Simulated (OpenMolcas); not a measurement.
# Tc⁴⁺ among point charges: CASSCF and CASPT2 levels and susceptibility, part 2 of 2

Aim: the splitting of the states of Tc⁴⁺ in the field of 2 point charges, its lowest levels with spin-orbit coupling and its magnetic susceptibility.

OpenMolcas 26.06; ANO-RCC-VDZP, DKH2, active space 3 electrons in 5 orbitals (4d), orbitals: per spin and parity. Surroundings: 2 point charges of -2 e arranged as a linear pair (D∞h), 2.05 Å from the ion. The steps go on from the part before.

## (5) State interaction with spin-orbit coupling

File a.inp:

```
&RASSI
NrOfJobIphs=2 10 40
1 2 3 4 5 6 7 8 9 10
1 2 3 4 5 6 7 8 9 10 11 12 13 14 15 16 17 18 19 20 21 22 23 24 25 26 27
28 29 30 31 32 33 34 35 36 37 38 39 40
IphNames
JOB001
JOB002
EJob
SpinOrbit
DIPRint=1.0
SOCoupling=1000.0
Subsets=2
Property=9
'ANGMOM' 1 'ANGMOM' 2 'ANGMOM' 3 'MLTPL  1' 1 'MLTPL  1' 2 'MLTPL  1' 3
'AMFI' 1 'AMFI' 2 'AMFI' 3
SOProperty=3
'ANGMOM' 1 'ANGMOM' 2 'ANGMOM' 3
```

Output:

```text
SPIN-FREE ENERGIES:
  (Shifted by EMIN (a.u.) =      -4283.3407034159)

 SF State       Relative EMIN(au)   Rel lowest level(eV)    D:o, cm**(-1)      L_eff

     1             0.0000000000        0.0000000000              0.0000         2.6
     2             0.0000000000        0.0000000000              0.0000         2.6
     3             0.0129093178        0.3512804337           2833.2678         2.8
     4             0.0301621872        0.8207549262           6619.8349         3.0
     5             0.0301621872        0.8207549262           6619.8349         3.0
    11             0.0598672266        1.6290702255          13139.3375         5.0
    12             0.0598672266        1.6290702255          13139.3375         5.0
     6             0.0606313787        1.6498638647          13307.0495         3.0
     7             0.0606313787        1.6498638647          13307.0495         3.0
    13             0.0611206880        1.6631786477          13414.4405         3.6
    14             0.0611206880        1.6631786477          13414.4405         3.6
    15             0.0698808956        1.9015560402          15337.0838         4.1
    16             0.0698808956        1.9015560402          15337.0838         4.1
    17             0.0731038312        1.9892565869          16044.4364         1.9
    18             0.0731038312        1.9892565869          16044.4364         1.9
    19             0.0810012417        2.2041560739          17777.7177         4.3
    20             0.0810012417        2.2041560739          17777.7177         4.3
    21             0.0884909791        2.4079622128          19421.5250         3.9
    22             0.0884909791        2.4079622128          19421.5250         3.9
     8             0.0958473951        2.6081404892          21036.0717         1.7
     9             0.0958473951        2.6081404892          21036.0717         1.7
    23             0.0988861462        2.6908291190          21703.0005         3.5
    24             0.1074900263        2.9249526224          23591.3339         1.3
    25             0.1085366092        2.9534315937          23821.0323         4.7
    26             0.1085366092        2.9534315937          23821.0323         4.7
    27             0.1137282130        3.0947023298          24960.4576         3.0
    28             0.1137282130        3.0947023298          24960.4576         3.0
    29             0.1182756052        3.2184431755          25958.4948         2.6
    30             0.1334873953        3.6323770735          29297.0969         4.4
    31             0.1397737632        3.8034378582          30676.7952         4.7
    32             0.1397737632        3.8034378582          30676.7952         4.7
    33             0.1446990851        3.9374626950          31757.7784         3.9
    34             0.1446990851        3.9374626950          31757.7784         3.9
    35             0.1552465659        4.2244742675          34072.6828         4.6
    36             0.1552465659        4.2244742675          34072.6828         4.6
    37             0.1616584892        4.3989515905          35479.9373         2.4
    38             0.1616584892        4.3989515905          35479.9373         2.4
    10             0.1696346723        4.6159945899          37230.5072         1.3
    39             0.1868802935        5.0852718484          41015.4835         3.3
    40             0.1868802935        5.0852718484          41015.4835         3.3
Eigenvalues of complex Hamiltonian:
   -----------------------------------
  (Shifted by EMIN (a.u.) =      -4283.3407034159)

 SO State       Relative EMIN(au)   Rel lowest level(eV)    D:o, cm**(-1)     J-value

     1            -0.0052914801        0.0000000000              0.0000         1.9
     2            -0.0052914801        0.0000000000              0.0000         1.9
     3            -0.0026670440        0.0714145445            575.9971         2.7
     4            -0.0026670440        0.0714145445            575.9971         2.7
     5            -0.0020889105        0.0871463584            702.8828         2.3
     6            -0.0020889105        0.0871463584            702.8828         2.3
     7             0.0014856188        0.1844142564           1487.4013         2.5
     8             0.0014856188        0.1844142564           1487.4013         2.5
     9             0.0136943379        0.5166304262           4166.9054         3.4
    10             0.0136943379        0.5166304262           4166.9054         3.4
    11             0.0145828328        0.5408076050           4361.9075         3.8
    12             0.0145828328        0.5408076050           4361.9075         3.8
    13             0.0253148706        0.8328412309           6717.3175         2.8
    14             0.0253148706        0.8328412309           6717.3175         2.8
    15             0.0279483151        0.9045009070           7295.2918         2.9
    16             0.0279483151        0.9045009070           7295.2918         2.9
    17             0.0307816797        0.9816006829           7917.1434         2.8
    18             0.0307816797        0.9816006829           7917.1434         2.8
    19             0.0334484551        1.0541673396           8502.4330         2.4
    20             0.0334484551        1.0541673396           8502.4330         2.4
    21             0.0529435246        1.5846552064          12781.1062         2.0
    22             0.0529435246        1.5846552064          12781.1062         2.0
    23             0.0549678358        1.6397395186          13225.3911         1.7
    24             0.0549678358        1.6397395186          13225.3911         1.7
    25             0.0560155075        1.6682481191          13455.3285         2.9
    26             0.0560155075        1.6682481191          13455.3285         2.9
    27             0.0582191241        1.7282115819          13938.9664         2.4
    28             0.0582191241        1.7282115819          13938.9664         2.4
    29             0.0621433300        1.8349946647          14800.2301         2.3
    30             0.0621433300        1.8349946647          14800.2301         2.3
    31             0.0623404739        1.8403592217          14843.4982         1.9
    32             0.0623404739        1.8403592217          14843.4982         1.9
    33             0.0642241775        1.8916174099          15256.9233         3.0
    34             0.0642241775        1.8916174099          15256.9233         3.0
    35             0.0657679539        1.9336257047          15595.7431         1.7
    36             0.0657679539        1.9336257047          15595.7431         1.7
    37             0.0665070378        1.9537372034          15757.9533         2.6
    38             0.0665070378        1.9537372034          15757.9533         2.6
    39             0.0666535112        1.9577229453          15790.1004         1.7
    40             0.0666535112        1.9577229453          15790.1004         1.7
    41             0.0735595481        2.1456457827          17305.8003         3.2
Weights of the five most important spin-orbit-free states for each spin-orbit state.

 SO State  Total energy (au)           Spin-free states, spin, and weights
 -------------------------------------------------------------------------------------------------------
    1        -0.005291       1 1.5  0.4254    2 1.5  0.4254    3 1.5  0.1300    5 1.5  0.0045    4 1.5  0.0045
    2        -0.005291       1 1.5  0.4254    2 1.5  0.4254    3 1.5  0.1300    5 1.5  0.0045    4 1.5  0.0045
    3        -0.002667       2 1.5  0.4897    1 1.5  0.4897    5 1.5  0.0055    4 1.5  0.0055   18 0.5  0.0031
    4        -0.002667       1 1.5  0.4897    2 1.5  0.4897    5 1.5  0.0055    4 1.5  0.0055   17 0.5  0.0031
    5        -0.002089       2 1.5  0.4426    1 1.5  0.4426    3 1.5  0.0834    4 1.5  0.0104    5 1.5  0.0104
    6        -0.002089       1 1.5  0.4426    2 1.5  0.4426    3 1.5  0.0834    4 1.5  0.0104    5 1.5  0.0104
    7         0.001486       2 1.5  0.4882    1 1.5  0.4882    5 1.5  0.0076    4 1.5  0.0076   13 0.5  0.0040
    8         0.001486       2 1.5  0.4882    1 1.5  0.4882    5 1.5  0.0076    4 1.5  0.0076   14 0.5  0.0040
    9         0.013694       3 1.5  0.9089    2 1.5  0.0393    1 1.5  0.0393    5 1.5  0.0029    4 1.5  0.0029
   10         0.013694       3 1.5  0.9089    2 1.5  0.0393    1 1.5  0.0393    4 1.5  0.0029    5 1.5  0.0029
   11         0.014583       3 1.5  0.8565    1 1.5  0.0631    2 1.5  0.0631   23 0.5  0.0066    5 1.5  0.0039
   12         0.014583       3 1.5  0.8565    1 1.5  0.0631    2 1.5  0.0631   23 0.5  0.0066    5 1.5  0.0039
```

These steps: 14 s of run time, 1 thread of Intel Xeon Platinum 8488C (Sapphire Rapids), shared host.

Spin-free states, with their symmetry labels:

| state | degeneracy | E (cm-1) | free-ion L (%) |
| --- | --- | --- | --- |
| 4Pi | 2 | 0 | F (73) |
| 4Sigma | 1 | 2833 | F (91) |
| 4Delta | 2 | 6620 | F (100) |
| 2H | 2 | 13139 | H (100) |
| 4Phi | 2 | 13307 | F (100) |
| 2Delta | 2 | 13414 | G (39) |
| 2Phi | 2 | 15337 | G (61) |
| 2Pi | 2 | 16044 | D (48) |
| 2Gamma | 2 | 17778 | G (74) |
| 2Pi | 2 | 19422 | G (63) |
| 4Pi | 2 | 21036 | P (73) |
| 2Sigma | 1 | 21703 | G (70) |
| 2Sigma | 1 | 23591 | P (93) |
| 2Gamma | 2 | 23821 | H (74) |
| 2Delta | 2 | 24960 | D (48) |
| 2Sigma | 1 | 25958 | D (74) |
| 2Sigma | 1 | 29297 | H (69) |
| 2Phi | 2 | 30677 | H (68) |
| 2Pi | 2 | 31758 | H (43) |
| 2Delta | 2 | 34073 | H (79) |
| 2Pi | 2 | 35480 | D (49) |
| 4Sigma | 1 | 37231 | P (91) |
| 2Phi | 2 | 41015 | F (81) |
| 2Delta | 2 | 46157 | D (65) |

With spin-orbit coupling:

```csv
E (cm-1),Degeneracy,2S+1,g
0.0,2,4,1.70 1.70 1.95
576.0,2,4,2.06 3.10 3.10
702.9,2,4,0.00 0.00 4.12
1487,2,4,0.00 0.00 7.96
4167,2,4,0.00 0.00 5.81
4362,2,4,1.93 5.24 5.24
6717,2,4,0.08 0.08 1.93
7295,2,4,0.00 0.00 2.01
7917,2,4,0.00 0.00 5.98
8502,2,4,0.00 0.00 9.92
12781,2,4,0.00 0.00 0.10
13225,2,2,0.00 0.00 8.29
13455,2,2,0.00 0.00 5.82
13939,2,4,0.00 0.00 4.06
14800,2,4,0.00 0.00 7.96
14843,2,2,0.00 0.00 12.00
15257,2,2,0.00 0.00 2.08
15596,2,4,0.00 0.00 11.60
15758,2,2,0.00 0.00 7.75
15790,2,2,0.04 0.68 0.68
17306,2,2,0.00 0.00 4.19
18784,2,2,0.00 0.00 3.91
19437,2,2,0.00 0.00 6.36
19773,2,2,0.00 0.00 3.95
```

The table of states holds 24 of 29 computed; the rest, higher up, is left out. Principal g values are given for doublets only; a zero marks a field direction without first-order Zeeman splitting.

Powder χT (cm³ K/mol): 0.30 at 2 K, 0.30 at 5 K, 0.31 at 10 K, 0.31 at 20 K, 0.33 at 50 K, 0.36 at 100 K, 0.40 at 150 K, 0.45 at 200 K, 0.50 at 250 K, 0.56 at 300 K.

Orbitals of the lowest block (energies include the constant potential of the surroundings):

| shell | space | energy (hartree) | mean occupation | ⟨r²⟩ (bohr²) |
| --- | --- | --- | --- | --- |
| 1s | inactive | -778.0870 | 2.000 | 0.00155 |
| 2s | inactive | -114.5344 | 2.000 | 0.0262 |
| 2p | inactive | -102.4016 | 6.000 | 0.0207 |
| 3s | inactive | -21.7938 | 2.000 | 0.195 |
| 3p | inactive | -17.6925 | 6.000 | 0.199 |
| 3d | inactive | -11.0343 | 10.000 | 0.189 |
| 4s | inactive | -3.9637 | 2.000 | 1.26 |
| 4p | inactive | -2.6997 | 6.000 | 1.50 |
| 4d | RAS2 |  | 3.000 | 2.50 |

## (6) CASPT2: IPEA 0.25, imaginary shift 0.1 (closed shells correlated: 4s 4p)

File a.inp:

```
>>> COPY JOB001 $Project.JobIph
&CASPT2
Multistate=10 1 2 3 4 5 6 7 8 9 10
NoMult
Frozen=8 6
IPEA=0.25
Imaginary=0.1
MaxIter=60
WThr=0.0 0.3 0.05
PrWF=0.5
NoMix
>>> COPY JOB002 $Project.JobIph
&CASPT2
Multistate=40 1 2 3 4 5 6 7 8 9 10 11 12 13 14 15 16 17 18 19 20 21 22
23 24 25 26 27 28 29 30 31 32 33 34 35 36 37 38 39 40
NoMult
Frozen=8 6
IPEA=0.25
Imaginary=0.1
MaxIter=60
WThr=0.0 0.3 0.05
PrWF=0.5
NoMix
```

Output:

```text
Orbital specifications:
      -----------------------

      Symmetry species                           1   2
                                                ag  au
      Frozen orbitals                            8   6
      Inactive orbitals                          1   3
      Active orbitals                            5   0
      Secondary orbitals                         7  13
      Deleted orbitals                           0   0
      Number of basis functions                 21  22
Type of calculation                        SS-CASPT2
      Fock operator                              state-specific
      IPEA shift                                 0.25
      Real shift                                 0.00
      Imaginary shift                            0.10
      The input orbitals will be transformed to quasi-canonical
Reference energy:       -4283.3407034159
      E2 (Non-variational):      -0.1900171834
      Shift correction:          -0.0000958683
      E2 (Variational):          -0.1901130516
      Total energy:           -4283.5308164676
      Residual norm:              0.0000000510
      Reference weight:           0.96043
      Contributions to the CASPT2 correlation energy
      Active & Virtual Only:         -0.0148247977
      One Inactive Excited:          -0.0856521022
      Two Inactive Excited:          -0.0895402835
Reference energy:       -4283.3407034159
      E2 (Non-variational):      -0.1900171874
      Shift correction:          -0.0000958683
      E2 (Variational):          -0.1901130557
      Total energy:           -4283.5308164717
      Residual norm:              0.0000000510
      Reference weight:           0.96043
      Contributions to the CASPT2 correlation energy
      Active & Virtual Only:         -0.0148247996
      One Inactive Excited:          -0.0856521043
      Two Inactive Excited:          -0.0895402835
::    CASPT2 Root  1     Total energy:  -4283.53081647
::    CASPT2 Root  2     Total energy:  -4283.53081647
::    CASPT2 Root  3     Total energy:  -4283.51647429
::    CASPT2 Root  4     Total energy:  -4283.49692996
::    CASPT2 Root  5     Total energy:  -4283.49694952
::    CASPT2 Root  6     Total energy:  -4283.47031510
::    CASPT2 Root  7     Total energy:  -4283.47031515
::    CASPT2 Root  8     Total energy:  -4283.44200015
::    CASPT2 Root  9     Total energy:  -4283.44200015
::    CASPT2 Root 10     Total energy:  -4283.36784261
Orbital specifications:
      -----------------------

      Symmetry species                           1   2
                                                ag  au
      Frozen orbitals                            8   6
      Inactive orbitals                          1   3
      Active orbitals                            5   0
      Secondary orbitals                         7  13
      Deleted orbitals                           0   0
      Number of basis functions                 21  22
Type of calculation                        SS-CASPT2
      Fock operator                              state-specific
      IPEA shift                                 0.25
      Real shift                                 0.00
      Imaginary shift                            0.10
      The input orbitals will be transformed to quasi-canonical
Reference energy:       -4283.2808361894
      E2 (Non-variational):      -0.1926282008
      Shift correction:          -0.0000997444
      E2 (Variational):          -0.1927279452
      Total energy:           -4283.4735641346
      Residual norm:              0.0000009597
      Reference weight:           0.95943
      Contributions to the CASPT2 correlation energy
      Active & Virtual Only:         -0.0118742909
      One Inactive Excited:          -0.0950529360
      Two Inactive Excited:          -0.0857009740
Reference energy:       -4283.2808361894
      E2 (Non-variational):      -0.1926286276
      Shift correction:          -0.0000997557
      E2 (Variational):          -0.1927283833
      Total energy:           -4283.4735645726
      Residual norm:              0.0000009607
      Reference weight:           0.95943
      Contributions to the CASPT2 correlation energy
      Active & Virtual Only:         -0.0118747217
      One Inactive Excited:          -0.0950529318
      Two Inactive Excited:          -0.0857009740
::    CASPT2 Root  1     Total energy:  -4283.47356413
::    CASPT2 Root  2     Total energy:  -4283.47356457
::    CASPT2 Root  3     Total energy:  -4283.47646139
::    CASPT2 Root  4     Total energy:  -4283.47647187
::    CASPT2 Root  5     Total energy:  -4283.46756834
::    CASPT2 Root  6     Total energy:  -4283.46756145
::    CASPT2 Root  7     Total energy:  -4283.46762269
::    CASPT2 Root  8     Total energy:  -4283.46762269
::    CASPT2 Root  9     Total energy:  -4283.45534377
::    CASPT2 Root 10     Total energy:  -4283.45528457
::    CASPT2 Root 11     Total energy:  -4283.44865557
::    CASPT2 Root 12     Total energy:  -4283.44865557
::    CASPT2 Root 13     Total energy:  -4283.44045128
::    CASPT2 Root 14     Total energy:  -4283.43668007
::    CASPT2 Root 15     Total energy:  -4283.42530974
::    CASPT2 Root 16     Total energy:  -4283.42531430
::    CASPT2 Root 17     Total energy:  -4283.42535075
::    CASPT2 Root 18     Total energy:  -4283.42533540
::    CASPT2 Root 19     Total energy:  -4283.42281056
::    CASPT2 Root 20     Total energy:  -4283.40421657
::    CASPT2 Root 21     Total energy:  -4283.39594368
::    CASPT2 Root 22     Total energy:  -4283.39594326
::    CASPT2 Root 23     Total energy:  -4283.39314608
::    CASPT2 Root 24     Total energy:  -4283.39314608
::    CASPT2 Root 25     Total energy:  -4283.38160582
::    CASPT2 Root 26     Total energy:  -4283.38160635
::    CASPT2 Root 27     Total energy:  -4283.38156831
::    CASPT2 Root 28     Total energy:  -4283.38156831
::    CASPT2 Root 29     Total energy:  -4283.35805383
::    CASPT2 Root 30     Total energy:  -4283.35810185
```

This run took 4.2 s in all on 1 thread of Intel Xeon Platinum 8488C (Sapphire Rapids), shared host.

SS-CASPT2: lowest energy less the reference's lowest, -0.1901 hartree; reference weights 0.951 to 0.962.

Spin-free states, with their symmetry labels:

| state | degeneracy | E (cm-1) | free-ion L (%) |
| --- | --- | --- | --- |
| 4Pi | 2 | 0 | F (73) |
| 4Sigma | 1 | 3148 | F (91) |
| 4Delta | 2 | 7435 | F (100) |
| 2Delta | 2 | 11928 | G (39) |
| 2H | 2 | 12565 | H (100) |
| 4Phi | 2 | 13279 | F (100) |
| 2Pi | 2 | 13869 | D (48) |
| 2Phi | 2 | 13882 | G (61) |
| 2Gamma | 2 | 16571 | G (74) |
| 2Pi | 2 | 18032 | G (63) |
| 4Pi | 2 | 19493 | P (73) |
| 2Sigma | 1 | 19833 | G (70) |
| 2Sigma | 1 | 20661 | P (93) |
| 2Delta | 2 | 23149 | D (48) |
| 2Gamma | 2 | 23156 | H (74) |
| 2Sigma | 1 | 23705 | D (74) |
| 2Sigma | 1 | 27785 | H (69) |
| 2Phi | 2 | 29601 | H (68) |
| 2Pi | 2 | 30215 | H (43) |
| 2Delta | 2 | 32748 | H (79) |
| 2Pi | 2 | 32756 | D (49) |
| 4Sigma | 1 | 35769 | P (91) |
| 2Phi | 2 | 37912 | F (81) |
| 2Delta | 2 | 42693 | D (65) |

With spin-orbit coupling:

```tsv
E (cm-1)	Degeneracy	2S+1	g
0	2	4	1.77 1.77 1.91
540	2	4	2.10 3.13 3.13
700	2	4	0.00 0.00 4.11
1460	2	4	0.00 0.00 7.96
4430	2	4	0.00 0.00 5.84
4600	2	4	1.94 5.23 5.23
7460	2	4	0.03 0.03 1.93
8020	2	4	0.00 0.00 1.99
8640	2	4	0.00 0.00 5.96
9190	2	4	0.00 0.00 9.85
11980	2	2	0.00 0.00 5.86
12580	2	2	0.00 0.00 8.30
12650	2	4	0.00 0.00 0.33
13650	2	2	0.03 0.68 0.68
13800	2	2	0.00 0.00 1.92
13830	2	4	0.00 0.00 4.05
14250	2	2	0.00 0.00 12.00
14310	2	2	0.00 0.00 7.95
14780	2	4	0.00 0.00 7.77
15400	2	4	0.00 0.00 11.47
15900	2	2	0.00 0.00 4.21
16670	2	2	0.00 0.00 3.86
18270	2	2	0.00 0.00 6.41
18360	2	2	0.00 0.00 3.95
```

Powder χT (cm³ K/mol): 0.31 at 2 K, 0.31 at 5 K, 0.32 at 10 K, 0.32 at 20 K, 0.35 at 50 K, 0.38 at 100 K, 0.42 at 150 K, 0.47 at 200 K, 0.53 at 250 K, 0.59 at 300 K.

## (7) The methods side by side

A. CASSCF
B. SS-CASPT2, IPEA 0.25, imaginary shift 0.1 (closed shells correlated: 4s 4p)

| method | ground state | first state of that spin (cm-1) | first gap with spin-orbit (cm-1) | χT at 300 K |
| --- | --- | --- | --- | --- |
| A | 4Pi | 4Sigma 2833 | 576.0 | 0.56 |
| B | 4Pi | 4Sigma 3148 | 540.4 | 0.59 |

## (8) Outcome

The summary covers parts 1 to 2.

| quantity | value |
| --- | --- |
| method | SS-CASPT2, IPEA 0.25, imaginary shift 0.1 (closed shells correlated: 4s 4p) |
| spin-free ground state | 4Pi, 2-fold in its orbital part |
| first state of the same spin within the active space | 4Sigma at 3150 cm⁻¹ |
| lowest level | 2-fold, g = 1.77, 1.77, 1.91 |
| next level | 540.4 cm⁻¹ |
| χT at 300 K | 0.59 cm³ K/mol |
| effective moment at 300 K | 2.18 μB |

Cost by method:

| method | time of its own steps | time with the reference |
| --- | --- | --- |
| A. CASSCF | 14 s | 14 s |
| B. SS-CASPT2, IPEA 0.25, imaginary shift 0.1, +4s 4p | 4.2 s | 18 s |

Times are of one thread on a shared host.

What this shows: The spin-free ground state (4Pi) comes to 73 % from free-ion F terms and keeps the highest spin of the shell. χT at 300 K is 0.59, against 1.88 cm³ K/mol for the spin alone, so spin-orbit coupling lowers it. CASPT2 does not keep the components of a term degenerate, and the means are used. The field of point charges can differ much from that of real complexes. This is an electrostatic model: the charges have no orbitals.
